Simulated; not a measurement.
# BaAlSn: scans of the energy surface, part 2 of 2

The task, for BaAlSn: relax the cell, disturb the structure and relax it again and break the symmetry and see whether a relaxation comes back.

DFT PBEsol, scalar-relativistic, plane waves, PAW.

## Step 4: Changing settings: preconditioner none, chi_scale 0.3

input.yaml

```yaml
crystal:
  lattice:
    - [4.6238268719, 0.0, 0.0]
    - [-2.311913436, 4.0043515338, 0.0]
    - [0.0, 0.0, 5.0553880848]
  atoms:
    - { symbol: Ba, position: [0.6666666667, 0.3333333333, 0.0] }
    - { symbol: Al, position: [0.0, 0.0, 0.5] }
    - { symbol: Sn, position: [0.3333333333, 0.6666666667, 0.5] }
basis:
  ecutwfc: 420
kpoints:
  mp_grid: { grid: [12, 12, 8] }
hamiltonian:
  xc: pbesol
scf:
  occupations: { method: gaussian, width: 0.1 }
  mixing: { preconditioner: none }
  initial_density: { chi_scale: 0.3 }
output:
  forces: true
  eigenvalues: true
  stress: true
```

Run with:

```bash
$ dft run input.yaml --threads 1 --pin off --max-ram 2560MiB --backend cpu --events-out ev --progress --plain --runs-dir out
```

Log (excerpt; [...] marks lines left out):

```text
Warning: RAYON_NUM_THREADS=1 ignored (pool sized by the plan → 1); use --threads N
[...]
Pseudopotentials: kind: paw
Pseudopotential: Ba, paw, valence charge 10, recommended cutoff 420 eV (normal), Ba.paw
Pseudopotential: Al, paw, valence charge 3, recommended cutoff 420 eV (normal), Al.paw
Pseudopotential: Sn, paw, valence charge 14, recommended cutoff 420 eV (normal), Sn.paw
Functional definition: PBEsol
[...]
Crystal: 3 atoms, lattice volume = 93.603 Å³
Basis set: ecut = 420 eV, 1871 PW (Γ), exchange–correlation on 64×64×72 points (8 copies of the dense FFT grid, shifted against one another)
Bands: 18, of which v1, the nominal top of the filled ones, is band 14 counted from 1 (13 counted from 0)
Symmetry: 12 space group operations
Space group: P-6m2 (ITA 187), of the structure as read, at distance tolerance 4.5e-5 Å
k-points: 95 of 1152 (time reversal used)
[...]
SCF iter   9: F=-12338.389760 eV  HF=-12338.389760 eV  |F-HF|=1.00e-8  |Δ(HF+E_count)|=   2.21e-8  Δρ=2.02e-6  dr2=1.24e-8  ethr=3.70e-10  ⟨swp⟩=11.2  Hψ=13129  notcnv=0
[...]
SCF converged after 9 iterations
Free energy (F): -12338.389760 eV
[...]
E sigma→0 (E₀):  -12338.386182 eV
Entropy (-TS):   -0.007156 eV (-2.385 meV/atom)
Fermi energy:    8.200828 eV
[...]
--- Forces (eV/Å), atoms counted from 1 ---
  atom   1  Ba     0.00000000     0.00000000     0.00000000
  atom   2  Al    -0.00000000    -0.00000000     0.00000000
  atom   3  Sn     0.00000000     0.00000000     0.00000000
[...]
--- Stress (GPa, compression-positive) ---
       -0.002640      -0.000000       0.000000
        0.000000      -0.002640       0.000000
        0.000000       0.000000      -0.012308
  P = ⅓ Tr σ = -0.0059 GPa (-0.059 kbar)
--- Band table (eV; the first three rows and the last of 95) ---
  k-point 0: bands = ["-19.6067", "-12.9371", "-12.9371", "-12.8661", "-12.8564", "-12.8564", "-4.9344", "-4.6960", "-4.6960", "-0.9137", "7.0268", "7.0268", "7.1226", "7.9216", "8.3557", "10.6684", "10.6684", "11.6816"]
[...]
```

It took 59 s on 1 thread of Intel Xeon at 2.50GHz (Skylake/Cascade Lake), shared host; peak memory 0.44 GiB.

| run | ending | energy change | pressure (GPa) | gap (eV) | force (eV/Å) | cycles | time |
| --- | --- | --- | --- | --- | --- | --- | --- |
| step 3 | converged | 0 | 0.0 | 0.00 | 0.00 | - | 3.5 min |
| variant | converged | 0.0 meV/atom | 0.0 | 0.00 | 0.00 | 9 | 59 s |

The changed mixing and start doesn't alter the result here (within 0.5 meV/atom).

## Step 5: Zero of the scan

input.yaml

```yaml
crystal:
  lattice:
    - [4.6238268719, 0.0, 0.0]
    - [-2.311913436, 4.0043515338, 0.0]
    - [0.0, 0.0, 5.0553880848]
  atoms:
    - { symbol: Ba, position: [0.6666666667, 0.3333333333, 0.0] }
    - { symbol: Al, position: [0.0, 0.0, 0.5] }
    - { symbol: Sn, position: [0.3333333333, 0.6666666667, 0.5] }
basis:
  ecutwfc: 420
kpoints:
  mp_grid: { grid: [12, 12, 8] }
hamiltonian:
  xc: pbesol
scf:
  occupations: { method: gaussian, width: 0.15 }
output:
  forces: true
  stress: true
  eigenvalues: true
```

Run with:

```bash
$ dft run input.yaml --threads 1 --pin off --max-ram 2560MiB --backend cpu --events-out ev --progress --plain --runs-dir out
```

Log (excerpt; [...] marks lines left out):

```text
Warning: RAYON_NUM_THREADS=1 ignored (pool sized by the plan → 1); use --threads N
[...]
[... 5 set-up lines as earlier in the session ...]
[...]
Crystal: 3 atoms, lattice volume = 93.603 Å³
Basis set: ecut = 420 eV, 1871 PW (Γ), exchange–correlation on 64×64×72 points (8 copies of the dense FFT grid, shifted against one another)
Bands: 18, of which v1, the nominal top of the filled ones, is band 14 counted from 1 (13 counted from 0)
[... 2 set-up lines as earlier in the session ...]
k-points: 95 of 1152 (time reversal used)
[...]
SCF iter   7: F=-12338.394485 eV  HF=-12338.394485 eV  |F-HF|=3.99e-8  |Δ(HF+E_count)|=   1.11e-7  Δρ=6.73e-6  dr2=5.82e-8  ethr=3.70e-10  ⟨swp⟩=7.5  Hψ=10065  notcnv=0
[...]
SCF converged after 7 iterations
Free energy (F): -12338.394485 eV
[...]
E sigma→0 (E₀):  -12338.385663 eV
Entropy (-TS):   -0.017645 eV (-5.882 meV/atom)
Fermi energy:    8.199751 eV
[...]
--- Forces (eV/Å), atoms counted from 1 ---
  atom   1  Ba    -0.00000000     0.00000000     0.00000000
  atom   2  Al    -0.00000000    -0.00000000     0.00000000
  atom   3  Sn     0.00000000     0.00000000     0.00000000
[...]
--- Stress (GPa, compression-positive) ---
       -0.000770      -0.000000       0.000000
       -0.000000      -0.000770       0.000000
        0.000000       0.000000      -0.010344
  P = ⅓ Tr σ = -0.0040 GPa (-0.040 kbar)
--- Band table (eV; the first three rows and the last of 95) ---
  k-point 0: bands = ["-19.6058", "-12.9378", "-12.9378", "-12.8665", "-12.8568", "-12.8568", "-4.9338", "-4.6951", "-4.6951", "-0.9143", "7.0262", "7.0262", "7.1225", "7.9213", "8.3557", "10.6676", "10.6676", "11.6819"]
[...]
```

Run time: 34 s. Hardware: 1 thread of Intel Xeon at 2.50GHz (Skylake/Cascade Lake), shared host; peak memory 0.45 GiB.

Reference values: F = -12338.3945 eV; pressure 0.00 GPa; largest force 0.000 eV/Å; gap on the mesh none (metal).

## Step 6: Breaking the symmetry

Cell sheared at random, sigma 0.03, atoms nudged by 0.01 Å. Displacements in the unstrained cell, with the mean shift removed:

| atom | ux (Å) | uy (Å) | uz (Å) |
| --- | --- | --- | --- |
| Ba1 | 0.017 | 0.001 | 0.017 |
| Al2 | -0.012 | 0.004 | -0.015 |
| Sn3 | -0.005 | -0.004 | -0.002 |

Strain (xx, yy, zz, yz, xz, xy; engineering shear): (-0.0202, 0.0055, 0.0148, 0.0431, -0.0686, -0.0165).

## Step 7: The disturbed cell, one point

input.yaml

```yaml
crystal:
  lattice:
    - [4.5302302314, -0.0381322725, -0.158699096]
    - [-2.2981386324, 4.0453979207, 0.1655461635]
    - [-0.1735111502, 0.1088209513, 5.1299710074]
  atoms:
    - { symbol: Ba, position: [0.6705366872, 0.3335285599, 0.0033368885] }
    - { symbol: Al, position: [-0.0021820766, 0.0008967201, 0.4970190307] }
    - { symbol: Sn, position: [0.3316453894, 0.6655747199, 0.4996440808] }
basis:
  ecutwfc: 420
kpoints:
  mp_grid: { grid: [12, 12, 8] }
hamiltonian:
  xc: pbesol
scf:
  occupations: { method: gaussian, width: 0.15 }
output:
  forces: true
  stress: true
  eigenvalues: true
```

Run with:

```bash
$ dft run input.yaml --threads 1 --pin off --max-ram 2560MiB --backend cpu --events-out ev --progress --plain --runs-dir out
```

Log:

```text
Warning: RAYON_NUM_THREADS=1 ignored (pool sized by the plan → 1); use --threads N
[... 8 set-up lines as earlier in the session ...]
Crystal: 3 atoms, lattice volume = 93.413 Å³
Basis set: ecut = 420 eV, 1837 PW (Γ), exchange–correlation on 64×64×72 points (8 copies of the dense FFT grid, shifted against one another)
Bands: 18, of which v1, the nominal top of the filled ones, is band 14 counted from 1 (13 counted from 0)
Symmetry: 1 space group operations
Space group: P1 (ITA 1), of the structure as read, at distance tolerance 4.5e-5 Å
k-points: 580 of 1152 (time reversal used)
[... 13 set-up lines as earlier in the session ...]
SCF iter   1: F=—  HF=-12338.327661 eV  |F-HF|=—  |Δ(HF+E_count)|=         —  Δρ=3.19e-3  dr2=2.78e-2  ethr=1.77e-3  ⟨swp⟩=7.3  Hψ=62772  notcnv=0
preconditioner: auto → Kerker (q_TF=auto, 2.218 Å⁻¹)  [metal: Δε(μ)=0.010 eV  Ē_g=9.861 eV  σ=0.150 eV  W_gap=0.04  n_scr=20 (ndim 8)  ℏωp=14.9 eV  f_vac=0.000  D(μ)=1.58/eV (n_scr^D=8)]
SCF iter   2: F=—  HF=-12338.321820 eV  |F-HF|=—  |Δ(HF+E_count)|=   5.84e-3  Δρ=2.22e-3  dr2=1.50e-2  ethr=1.03e-4  ⟨swp⟩=1.0  Hψ=15117  notcnv=0
SCF iter   3: F=—  HF=-12338.318045 eV  |F-HF|=—  |Δ(HF+E_count)|=   3.78e-3  Δρ=8.57e-4  dr2=7.44e-4  ethr=5.56e-5  ⟨swp⟩=2.9  Hψ=16486  notcnv=0
SCF iter   4: F=—  HF=-12338.317705 eV  |F-HF|=—  |Δ(HF+E_count)|=   3.40e-4  Δρ=2.69e-4  dr2=1.74e-4  ethr=2.76e-6  ⟨swp⟩=2.0  Hψ=17326  notcnv=0
SCF iter   5: F=—  HF=-12338.317660 eV  |F-HF|=—  |Δ(HF+E_count)|=   4.50e-5  Δρ=9.18e-5  dr2=1.72e-5  ethr=6.45e-7  ⟨swp⟩=2.8  Hψ=16876  notcnv=0
SCF iter   6: F=—  HF=-12338.317647 eV  |F-HF|=—  |Δ(HF+E_count)|=   1.32e-5  Δρ=1.46e-5  dr2=4.58e-7  ethr=6.36e-8  ⟨swp⟩=2.2  Hψ=12865  notcnv=0  defer=2
```

It took 3.2 min on 1 thread of Intel Xeon at 2.50GHz (Skylake/Cascade Lake), shared host.

Time ran out before the run ended; nothing from it is used below.

## Step 8: The disturbance

All atoms moved at random, sigma 0.15 Å a component, cell strained at random, sigma 0.06. Displacements in the unstrained cell, with the mean shift removed:

| atom | ux (Å) | uy (Å) | uz (Å) |
| --- | --- | --- | --- |
| Ba1 | -0.139 | -0.027 | 0.091 |
| Al2 | 0.109 | 0.138 | -0.064 |
| Sn3 | 0.030 | -0.111 | -0.027 |

Strain (xx, yy, zz, yz, xz, xy; engineering shear): (-0.0084, -0.0114, -0.0463, -0.0800, 0.0376, 0.0103).

## Step 9: The disturbed cell, one point

input.yaml

```yaml
crystal:
  lattice:
    - [4.5852076259, 0.0238083878, 0.0869388966]
    - [-2.2719851443, 3.946657225, -0.203631018]
    - [0.0950532696, -0.202199753, 4.8211084122]
  atoms:
    - { symbol: Ba, position: [0.6331010861, 0.3265211586, 0.0179787871] }
    - { symbol: Al, position: [0.0408631773, 0.0344728532, 0.4873673032] }
    - { symbol: Sn, position: [0.3260357366, 0.6390059881, 0.4946539098] }
basis:
  ecutwfc: 420
kpoints:
  mp_grid: { grid: [12, 12, 8] }
hamiltonian:
  xc: pbesol
scf:
  occupations: { method: gaussian, width: 0.15 }
output:
  forces: true
  stress: true
  eigenvalues: true
```

Run with:

```bash
$ dft run input.yaml --threads 1 --pin off --max-ram 2560MiB --backend cpu --events-out ev --progress --plain --runs-dir out
```

Log:

```text
Warning: RAYON_NUM_THREADS=1 ignored (pool sized by the plan → 1); use --threads N
[... 8 set-up lines as earlier in the session ...]
Crystal: 3 atoms, lattice volume = 87.323 Å³
Basis set: ecut = 420 eV, 1711 PW (Γ), exchange–correlation on 64×64×72 points (8 copies of the dense FFT grid, shifted against one another)
Bands: 18, of which v1, the nominal top of the filled ones, is band 14 counted from 1 (13 counted from 0)
[... 1 set-up line as earlier in the session ...]
Space group: P1 (ITA 1), of the structure as read, at distance tolerance 4.4e-5 Å
k-points: 580 of 1152 (time reversal used)
[... 13 set-up lines as earlier in the session ...]
SCF iter   1: F=—  HF=-12337.796629 eV  |F-HF|=—  |Δ(HF+E_count)|=         —  Δρ=2.61e-3  dr2=1.27e-2  ethr=1.77e-3  ⟨swp⟩=7.1  Hψ=62888  notcnv=0
preconditioner: auto → Kerker (q_TF=auto, 2.244 Å⁻¹)  [metal: Δε(μ)=0.009 eV  Ē_g=9.917 eV  σ=0.150 eV  W_gap=0.03  n_scr=20 (ndim 8)  ℏωp=15.4 eV  f_vac=0.000  D(μ)=1.70/eV (n_scr^D=8)]
SCF iter   2: F=—  HF=-12337.792681 eV  |F-HF|=—  |Δ(HF+E_count)|=   3.95e-3  Δρ=1.81e-3  dr2=6.62e-3  ethr=4.69e-5  ⟨swp⟩=1.9  Hψ=16706  notcnv=0
SCF iter   3: F=—  HF=-12337.791331 eV  |F-HF|=—  |Δ(HF+E_count)|=   1.35e-3  Δρ=9.05e-4  dr2=6.29e-4  ethr=2.45e-5  ⟨swp⟩=2.0  Hψ=17724  notcnv=0
SCF iter   4: F=—  HF=-12337.790987 eV  |F-HF|=—  |Δ(HF+E_count)|=   3.44e-4  Δρ=3.36e-4  dr2=1.55e-4  ethr=2.33e-6  ⟨swp⟩=2.0  Hψ=15562  notcnv=0
SCF iter   5: F=—  HF=-12337.790942 eV  |F-HF|=—  |Δ(HF+E_count)|=   4.50e-5  Δρ=8.12e-5  dr2=8.02e-6  ethr=5.75e-7  ⟨swp⟩=2.1  Hψ=17547  notcnv=0
SCF iter   6: F=—  HF=-12337.790932 eV  |F-HF|=—  |Δ(HF+E_count)|=   1.01e-5  Δρ=1.58e-5  dr2=2.69e-7  ethr=2.97e-8  ⟨swp⟩=2.4  Hψ=18113  notcnv=0
```

It took 2.7 min on 1 thread of Intel Xeon at 2.50GHz (Skylake/Cascade Lake), shared host.

The run hit its time limit, so its numbers aren't used.

## Step 10: Breaking the symmetry

All Ba atoms moved 0.1 Å in one direction. Displacements in the unstrained cell, with the mean shift removed:

| atom | ux (Å) | uy (Å) | uz (Å) |
| --- | --- | --- | --- |
| Ba1 | -0.023 | -0.062 | 0.011 |
| Al2 | 0.012 | 0.031 | -0.005 |
| Sn3 | 0.012 | 0.031 | -0.005 |

## Step 11: Single point of the disturbed structure

input.yaml

```yaml
crystal:
  lattice:
    - [4.6238268719, 0.0, 0.0]
    - [-2.311913436, 4.0043515338, 0.0]
    - [0.0, 0.0, 5.0553880848]
  atoms:
    - { symbol: Ba, position: [0.6539547698, 0.317969727, 0.0021544704] }
    - { symbol: Al, position: [0.0063559485, 0.0076818032, 0.4989227648] }
    - { symbol: Sn, position: [0.3396892818, 0.6743484698, 0.4989227648] }
basis:
  ecutwfc: 420
kpoints:
  mp_grid: { grid: [12, 12, 8] }
hamiltonian:
  xc: pbesol
scf:
  occupations: { method: gaussian, width: 0.15 }
output:
  forces: true
  stress: true
  eigenvalues: true
  write_density: true
  write_potential: true
  elf: true
  volumetric_format: npy
```

Run with:

```bash
$ dft run input.yaml --threads 1 --pin off --max-ram 2560MiB --backend cpu --events-out ev --progress --plain --runs-dir out
```

Log:

```text
Warning: RAYON_NUM_THREADS=1 ignored (pool sized by the plan → 1); use --threads N
[... 8 set-up lines as earlier in the session ...]
Crystal: 3 atoms, lattice volume = 93.603 Å³
Basis set: ecut = 420 eV, 1871 PW (Γ), exchange–correlation on 64×64×72 points (8 copies of the dense FFT grid, shifted against one another)
Bands: 18, of which v1, the nominal top of the filled ones, is band 14 counted from 1 (13 counted from 0)
[... 2 set-up lines as earlier in the session ...]
k-points: 580 of 1152 (time reversal used)
[... 13 set-up lines as earlier in the session ...]
SCF iter   1: F=—  HF=-12338.390893 eV  |F-HF|=—  |Δ(HF+E_count)|=         —  Δρ=3.08e-3  dr2=2.64e-2  ethr=1.77e-3  ⟨swp⟩=7.2  Hψ=62724  notcnv=0
preconditioner: auto → Kerker (q_TF=auto, 2.218 Å⁻¹)  [metal: Δε(μ)=0.006 eV  Ē_g=9.859 eV  σ=0.150 eV  W_gap=0.02  n_scr=20 (ndim 8)  ℏωp=14.9 eV  f_vac=0.000  D(μ)=1.58/eV (n_scr^D=8)]
SCF iter   2: F=—  HF=-12338.385358 eV  |F-HF|=—  |Δ(HF+E_count)|=   5.53e-3  Δρ=2.16e-3  dr2=1.44e-2  ethr=9.79e-5  ⟨swp⟩=1.0  Hψ=15150  notcnv=0  defer=2
SCF iter   3: F=—  HF=-12338.381714 eV  |F-HF|=—  |Δ(HF+E_count)|=   3.64e-3  Δρ=8.30e-4  dr2=7.40e-4  ethr=5.35e-5  ⟨swp⟩=2.9  Hψ=16240  notcnv=0  defer=2
SCF iter   4: F=—  HF=-12338.381401 eV  |F-HF|=—  |Δ(HF+E_count)|=   3.13e-4  Δρ=3.04e-4  dr2=1.97e-4  ethr=2.74e-6  ⟨swp⟩=2.0  Hψ=17397  notcnv=0  defer=2
SCF iter   5: F=—  HF=-12338.381338 eV  |F-HF|=—  |Δ(HF+E_count)|=   6.29e-5  Δρ=9.25e-5  dr2=1.67e-5  ethr=7.29e-7  ⟨swp⟩=2.0  Hψ=17712  notcnv=0  defer=2
SCF iter   6: F=—  HF=-12338.381336 eV  |F-HF|=—  |Δ(HF+E_count)|=   1.95e-6  Δρ=1.58e-5  dr2=5.48e-7  ethr=6.17e-8  ⟨swp⟩=2.3  Hψ=13258  notcnv=0  defer=2
```

Run time: 2.3 min. Hardware: 1 thread of Intel Xeon at 2.50GHz (Skylake/Cascade Lake), shared host.

Time ran out before the run ended; nothing from it is used below.

## Step 12: Results

What follows sums up all 2 parts. Changes of volume or cell count from the first structure of part 1.

| quantity | value |
| --- | --- |
| relaxed cell | a = 4.624 Å, b = 4.624 Å, c = 5.055 Å, α = 90.00°, β = 90.00°, γ = 120.00° |
| space group (0.01 Å) | P-6m2 (No. 187) |
| volume | 31.20 Å³/atom |
| formation energy (elements from runs with the same settings, not shown) | -0.48 eV/atom |
| cell sheared at random, sigma 0.03, atoms nudged by 0.01 A | timeout |
| all atoms moved at random, sigma 0.15 A a component, cell strained at random, sigma 0.06 | timeout |
| all Ba atoms moved 0.1 A in one direction | timeout |
| step 4, run with preconditioner none, chi_scale 0.3 (against step 3) | 0.0 meV/atom |

The cell shrank by 5.4 % in volume on relaxing. Symmetry broken, then relaxed, step 6: this part did not finish, so it gives no result. Test of stability by relaxation, step 8: this part did not finish, so it gives no result. Symmetry broken, then relaxed, step 10: this part did not finish, so it gives no result.
